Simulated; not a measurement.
# The chromium atom (septet): density functionals in def2-TZVPP

What do functionals of several rungs give for the chromium atom (septet)?

The runs use an electronic-structure code, Gaussian basis; def2-TZVPP, all electrons in the functionals, frozen cores in the correlation of double hybrids and RPA.

To be run: SPW92, PBE, BLYP, revPBE, r2SCAN, B97M-V, PBE0, B3LYP, r2SCANh, r2SCAN0, BHLYP, CAM-B3LYP, wB97X-V, wB97M-V, HSE06, B2PLYP, PBE-QIDH, RPA-PBE.

2 further runs of the same task are left out: 2 that didn't finish.

## 1. The atom

A free atom, in its lowest state of this spin that the program finds.

1 atom, charge 0, spin multiplicity 7.

No dispersion term is added; B97M-V, wB97X-V, wB97M-V hold VV10 nonlocal correlation. B3LYP takes the VWN-RPA correlation. HSE06 is the plane-wave form.

## 2. SPW92 (unrestricted)

File in.yaml:

```yaml
crystal:
  periodic: [false, false, false]
  atoms:
    - {symbol: Cr, position_ang: [0.000000, 0.000000, 0.000000]}
basis:
  gaussian: {orbitals: def2-TZVPP}
magnetization: {spin_polarized: true, initial_magnetization: 6}
hamiltonian: {xc: {name: SPW92}}
```

On the command line:

```sh
dft run in.yaml --threads 1 --pin off --events-out ev --progress --plain --max-ram 2393MiB
```

Standard output:

```text
Functional definition: SPW92
  name "SPW92"
  cite "Dirac, Proc. Camb. Phil. Soc. 26, 376 (1930) doi:10.1017/S0305004100016108"
  cite "Slater, Phys. Rev. 81, 385 (1951) doi:10.1103/PhysRev.81.385"
  cite "Perdew & Wang, Phys. Rev. B 45, 13244 (1992) doi:10.1103/PhysRevB.45.13244"
  exchange = slater_x
  correlation = pw_c
419 factors; their error is unknown
mean field evaluation 1: about -28352.3556 eV, gradient 4.8e1 eV
mean field evaluation 2: about -28224.5757 eV, gradient 1.5e2 eV
mean field evaluation 4: about -28358.1942 eV, gradient 1.4e1 eV
mean field evaluation 8: about -28358.8292 eV, gradient 1.0e-1 eV
mean field -28358.82159857 eV, -1042.1674714479 hartree, gradient 7.2e-6 eV, S^2 12.000099; 0 other end points of the search recorded, 0 dependent functions left out
reference -28358.82162475 eV, -1042.1674724097 hartree; 15, 9 occupied and 49, 55 virtual orbitals, 419 factors
Total energy: -28358.82162475 eV, -1042.1674724097 hartree
```

It took 0.27 s on 1 thread of Intel Xeon 6975P-C, shared host.

From the report: ⟨S²⟩ of the determinant 12.000 (pure septet: 12.00).

## 3. PBE (unrestricted)

Changes to in.yaml since step 2:

```diff
@@ -7,2 +7,3 @@
 magnetization: {spin_polarized: true, initial_magnetization: 6}
-hamiltonian: {xc: {name: SPW92}}
+hamiltonian: {xc: {name: PBE}}
+output: {orbitals: {seedname: orbitals}}
```

The command is unchanged.

Standard output:

```text
Functional definition: PBE
  name "PBE"
  cite "Perdew, Burke & Ernzerhof, Phys. Rev. Lett. 77, 3865 (1996) doi:10.1103/PhysRevLett.77.3865"
  parent pbe
  parameter kappa = 0.804
  parameter beta = 0.06672455060314922
  exchange = pbe_x(kappa = kappa, mu = beta*pi^2/3)
  correlation = pbe_c(beta = beta)
419 factors; their error is unknown
mean field evaluation 1: about -28407.5422 eV, gradient 4.8e1 eV
mean field evaluation 2: about -28275.2933 eV, gradient 1.5e2 eV
mean field evaluation 4: about -28413.1518 eV, gradient 1.7e1 eV
mean field evaluation 8: about -28414.0904 eV, gradient 5.5e-3 eV
mean field -28414.09043813 eV, -1044.1985638390 hartree, gradient 8.7e-7 eV, S^2 12.000070; 0 other end points of the search recorded, 0 dependent functions left out
reference -28414.09047117 eV, -1044.1985650532 hartree; 15, 9 occupied and 49, 55 virtual orbitals, 419 factors
Total energy: -28414.09047117 eV, -1044.1985650532 hartree
```

Wall time 0.6 s (1 thread of Intel Xeon 6975P-C, shared host).

From the report: ⟨S²⟩ of the determinant 12.000 (pure septet: 12.00).

## 4. BLYP (unrestricted)

Changes to in.yaml since step 3:

```diff
@@ -7,3 +7,2 @@
 magnetization: {spin_polarized: true, initial_magnetization: 6}
-hamiltonian: {xc: {name: PBE}}
-output: {orbitals: {seedname: orbitals}}
+hamiltonian: {xc: {name: BLYP}}
```

Same command.

Standard output:

```text
Functional definition: BLYP
  name "BLYP"
  cite "Becke, Phys. Rev. A 38, 3098 (1988) doi:10.1103/PhysRevA.38.3098"
  cite "Lee, Yang & Parr, Phys. Rev. B 37, 785 (1988) doi:10.1103/PhysRevB.37.785"
  parameter beta = 0.0042
  parameter a = 0.04918
  parameter b = 0.132
  parameter c = 0.2533
  parameter d = 0.349
  exchange = b88_x(beta = beta)
  correlation = lyp_c(a = a, b = b, c = c, d = d)
419 factors; their error is unknown
mean field evaluation 1: about -28414.6057 eV, gradient 4.9e1 eV
mean field evaluation 2: about -28280.2461 eV, gradient 1.5e2 eV
mean field evaluation 4: about -28420.3546 eV, gradient 1.7e1 eV
mean field evaluation 8: about -28421.3180 eV, gradient 6.4e-3 eV
mean field -28421.31796752 eV, -1044.4641706450 hartree, gradient 6.8e-6 eV, S^2 12.000308; 0 other end points of the search recorded, 0 dependent functions left out
reference -28421.31819783 eV, -1044.4641791088 hartree; 15, 9 occupied and 49, 55 virtual orbitals, 419 factors
Total energy: -28421.31819783 eV, -1044.4641791088 hartree
```

It took 0.66 s on 1 thread of Intel Xeon 6975P-C, shared host.

From the report: ⟨S²⟩ of the determinant 12.000 (pure septet: 12.00).

## 5. revPBE (unrestricted)

Changes to in.yaml since step 4:

```diff
@@ -7,2 +7,2 @@
 magnetization: {spin_polarized: true, initial_magnetization: 6}
-hamiltonian: {xc: {name: BLYP}}
+hamiltonian: {xc: {name: revPBE}}
```

The command is unchanged.

Standard output:

```text
Functional definition: revPBE
  name "revPBE"
  cite "Zhang & Yang, Phys. Rev. Lett. 80, 890 (1998) doi:10.1103/PhysRevLett.80.890"
  cite "Perdew, Burke & Ernzerhof, Phys. Rev. Lett. 77, 3865 (1996) doi:10.1103/PhysRevLett.77.3865"
  parameter kappa = 1.245
  parameter beta = 0.06672455060314922
  exchange = pbe_x(kappa = kappa, mu = beta*pi^2/3)
  correlation = pbe_c(beta = beta)
419 factors; their error is unknown
mean field evaluation 1: about -28411.2539 eV, gradient 4.8e1 eV
mean field evaluation 2: about -28277.8747 eV, gradient 1.5e2 eV
mean field evaluation 4: about -28416.7389 eV, gradient 1.7e1 eV
mean field evaluation 8: about -28417.7936 eV, gradient 5.7e-3 eV
mean field -28417.79359416 eV, -1044.3346523131 hartree, gradient 3.5e-6 eV, S^2 12.000064; 0 other end points of the search recorded, 0 dependent functions left out
reference -28417.79363524 eV, -1044.3346538226 hartree; 15, 9 occupied and 49, 55 virtual orbitals, 419 factors
Total energy: -28417.79363524 eV, -1044.3346538226 hartree
```

It took 0.45 s on 1 thread of Intel Xeon 6975P-C, shared host.

From the report: ⟨S²⟩ of the determinant 12.000 (pure septet: 12.00).

## 6. r2SCAN (unrestricted)

Changes to in.yaml since step 5:

```diff
@@ -7,2 +7,2 @@
 magnetization: {spin_polarized: true, initial_magnetization: 6}
-hamiltonian: {xc: {name: revPBE}}
+hamiltonian: {xc: {name: r2SCAN}}
```

Launched as before.

Standard output:

```text
Functional definition: r2SCAN
  name "r2SCAN"
  cite "Furness, Kaplan, Ning, Perdew & Sun, J. Phys. Chem. Lett. 11, 8208 (2020) doi:10.1021/acs.jpclett.0c02405"
  cite "Furness, Kaplan, Ning, Perdew & Sun, J. Phys. Chem. Lett. 11, 9248 (2020) doi:10.1021/acs.jpclett.0c03077"
  parent r2scan
  parameter k0 = 0.174
  parameter k1 = 0.065
  parameter a1 = 4.9479
  exchange = r2scan_x(k0 = k0, k1 = k1, a1 = a1)
  correlation = r2scan_c
419 factors; their error is unknown
mean field evaluation 1: about -28413.9025 eV, gradient 4.7e1 eV
mean field evaluation 2: about -28314.0865 eV, gradient 1.4e2 eV
mean field evaluation 4: about -28419.7135 eV, gradient 8.8e0 eV
mean field evaluation 8: about -28419.9439 eV, gradient 4.0e-2 eV
mean field -28419.94389620 eV, -1044.4136744556 hartree, gradient 1.4e-5 eV, S^2 12.000054; 0 other end points of the search recorded, 0 dependent functions left out
reference -28419.94391270 eV, -1044.4136750618 hartree; 15, 9 occupied and 49, 55 virtual orbitals, 419 factors
Total energy: -28419.94391270 eV, -1044.4136750618 hartree
```

It took 1.1 s on 1 thread of Intel Xeon 6975P-C, shared host.

From the report: ⟨S²⟩ of the determinant 12.000 (pure septet: 12.00).

## 7. B97M-V (unrestricted)

Changes to in.yaml since step 6:

```diff
@@ -7,2 +7,2 @@
 magnetization: {spin_polarized: true, initial_magnetization: 6}
-hamiltonian: {xc: {name: r2SCAN}}
+hamiltonian: {xc: {name: B97M-V}}
```

Launched as before.

Standard output (excerpt; [...] marks lines left out):

```text
Functional definition: B97M-V
  name "B97M-V"
  cite "Mardirossian & Head-Gordon, J. Chem. Phys. 142, 074111 (2015) doi:10.1063/1.4907719"
  cite "Becke, J. Chem. Phys. 107, 8554 (1997) doi:10.1063/1.475007"
  cite "Vydrov & Van Voorhis, J. Chem. Phys. 133, 244103 (2010) doi:10.1063/1.3521275"
  # Of w^i u^j: cxij and so on, Table III.
[...]
  gx(w, u) = cx00 + cx01*u + cx02*u^2 + (cx10 + cx11*u)*w
  gss(w, u) = css00 + css02*u^2 + css10*w + (css32*w^3 + css42*w^4)*u^2
  gos(w, u) = cos00 + cos01*u + cos03*u^3 + cos10*w + cos32*w^3*u^2
[...]
      + integral(e_c_pw_mod_opposite_spin*gos(b97_w_opposite, b97_u_opposite)) + vv10(b, c)
419 factors; their error is unknown
[...]
mean field -28413.95616621 eV, -1044.1936294371 hartree, gradient 2.5e-5 eV, S^2 12.000248; 0 other end points of the search recorded, 0 dependent functions left out
reference -28413.95621220 eV, -1044.1936311270 hartree; 15, 9 occupied and 49, 55 virtual orbitals, 419 factors
Total energy: -28413.95621220 eV, -1044.1936311270 hartree
```

Run time: 1.6 s. Hardware: 1 thread of Intel Xeon 6975P-C, shared host.

From the report: ⟨S²⟩ of the determinant 12.000 (pure septet: 12.00).

## 8. PBE0 (unrestricted)

Changes to in.yaml since step 7:

```diff
@@ -7,2 +7,3 @@
 magnetization: {spin_polarized: true, initial_magnetization: 6}
-hamiltonian: {xc: {name: B97M-V}}
+hamiltonian: {xc: {name: PBE0}}
+output: {orbitals: {seedname: orbitals}}
```

Launched as before.

Standard output:

```text
Functional definition: PBE0
  name "PBE0"
  cite "Adamo & Barone, J. Chem. Phys. 110, 6158 (1999) doi:10.1063/1.478522"
  cite "Perdew, Burke & Ernzerhof, Phys. Rev. Lett. 77, 3865 (1996) doi:10.1103/PhysRevLett.77.3865"
  parent pbe
  parameter a = 0.25
  parameter kappa = 0.804
  parameter beta = 0.06672455060314922
  exchange = (1 - a)*pbe_x(kappa = kappa, mu = beta*pi^2/3) + a*exact_x
  correlation = pbe_c(beta = beta)
511 factors; their error is unknown
mean field evaluation 1: about -28409.6035 eV, gradient 4.3e1 eV
mean field evaluation 2: about -28322.9400 eV, gradient 1.3e2 eV
mean field evaluation 4: about -28414.5553 eV, gradient 6.0e0 eV
mean field evaluation 8: about -28414.8312 eV, gradient 6.3e-2 eV
mean field -28414.83123440 eV, -1044.2257875998 hartree, gradient 5.5e-6 eV, S^2 12.000038; 0 other end points of the search recorded, 0 dependent functions left out
reference -28414.83125912 eV, -1044.2257885084 hartree; 15, 9 occupied and 49, 55 virtual orbitals, 511 factors
Total energy: -28414.83125912 eV, -1044.2257885084 hartree
```

Wall time 0.57 s (1 thread of Intel Xeon 6975P-C, shared host).

From the report: ⟨S²⟩ of the determinant 12.000 (pure septet: 12.00).

## 9. B3LYP (unrestricted)

Changes to in.yaml since step 8:

```diff
@@ -7,3 +7,2 @@
 magnetization: {spin_polarized: true, initial_magnetization: 6}
-hamiltonian: {xc: {name: PBE0}}
-output: {orbitals: {seedname: orbitals}}
+hamiltonian: {xc: {name: B3LYP}}
```

Same command.

Standard output:

```text
Functional definition: B3LYP
  name "B3LYP"
  cite "Stephens, Devlin, Chabalowski & Frisch, J. Phys. Chem. 98, 11623 (1994) doi:10.1021/j100096a001"
  cite "Becke, Phys. Rev. A 38, 3098 (1988) doi:10.1103/PhysRevA.38.3098"
  cite "Lee, Yang & Parr, Phys. Rev. B 37, 785 (1988) doi:10.1103/PhysRevB.37.785"
  cite "Vosko, Wilk & Nusair, Can. J. Phys. 58, 1200 (1980) doi:10.1139/p80-159"
  parameter a0 = 0.2
  parameter ax = 0.72
  parameter ac = 0.81
  exchange = (1 - a0 - ax)*slater_x + ax*b88_x + a0*exact_x
  correlation = (1 - ac)*vwn_rpa_c + ac*lyp_c
495 factors; their error is unknown
mean field evaluation 1: about -28415.3476 eV, gradient 4.5e1 eV
mean field evaluation 2: about -28317.0497 eV, gradient 1.4e2 eV
mean field evaluation 4: about -28420.6360 eV, gradient 7.3e0 eV
mean field evaluation 8: about -28420.9325 eV, gradient 6.2e-2 eV
mean field -28420.93253757 eV, -1044.4500063555 hartree, gradient 7.9e-6 eV, S^2 12.000229; 0 other end points of the search recorded, 0 dependent functions left out
reference -28420.93270909 eV, -1044.4500126588 hartree; 15, 9 occupied and 49, 55 virtual orbitals, 495 factors
Total energy: -28420.93270909 eV, -1044.4500126588 hartree
```

It took 0.72 s on 1 thread of Intel Xeon 6975P-C, shared host.

From the report: ⟨S²⟩ of the determinant 12.000 (pure septet: 12.00).

## 10. r2SCANh (unrestricted)

Changes to in.yaml since step 9:

```diff
@@ -7,2 +7,2 @@
 magnetization: {spin_polarized: true, initial_magnetization: 6}
-hamiltonian: {xc: {name: B3LYP}}
+hamiltonian: {xc: {name: r2SCANh}}
```

Launched as before.

Standard output (excerpt; [...] marks lines left out):

```text
Functional definition: r2SCANh
  name "r2SCANh"
  cite "Bursch, Neugebauer, Ehlert & Grimme, J. Chem. Phys. 156, 134105 (2022) doi:10.1063/5.0086040"
  cite "Furness, Kaplan, Ning, Perdew & Sun, J. Phys. Chem. Lett. 11, 8208 (2020) doi:10.1021/acs.jpclett.0c02405"
  cite "Furness, Kaplan, Ning, Perdew & Sun, J. Phys. Chem. Lett. 11, 9248 (2020) doi:10.1021/acs.jpclett.0c03077"
  parent r2scan
[...]
443 factors; their error is unknown
[...]
mean field -28419.69466988 eV, -1044.4045155573 hartree, gradient 1.9e-5 eV, S^2 12.000050; 0 other end points of the search recorded, 0 dependent functions left out
reference -28419.69468499 eV, -1044.4045161126 hartree; 15, 9 occupied and 49, 55 virtual orbitals, 443 factors
Total energy: -28419.69468499 eV, -1044.4045161126 hartree
```

It took 1.3 s on 1 thread of Intel Xeon 6975P-C, shared host.

From the report: ⟨S²⟩ of the determinant 12.000 (pure septet: 12.00).

(Continued in part 2 of 2.)
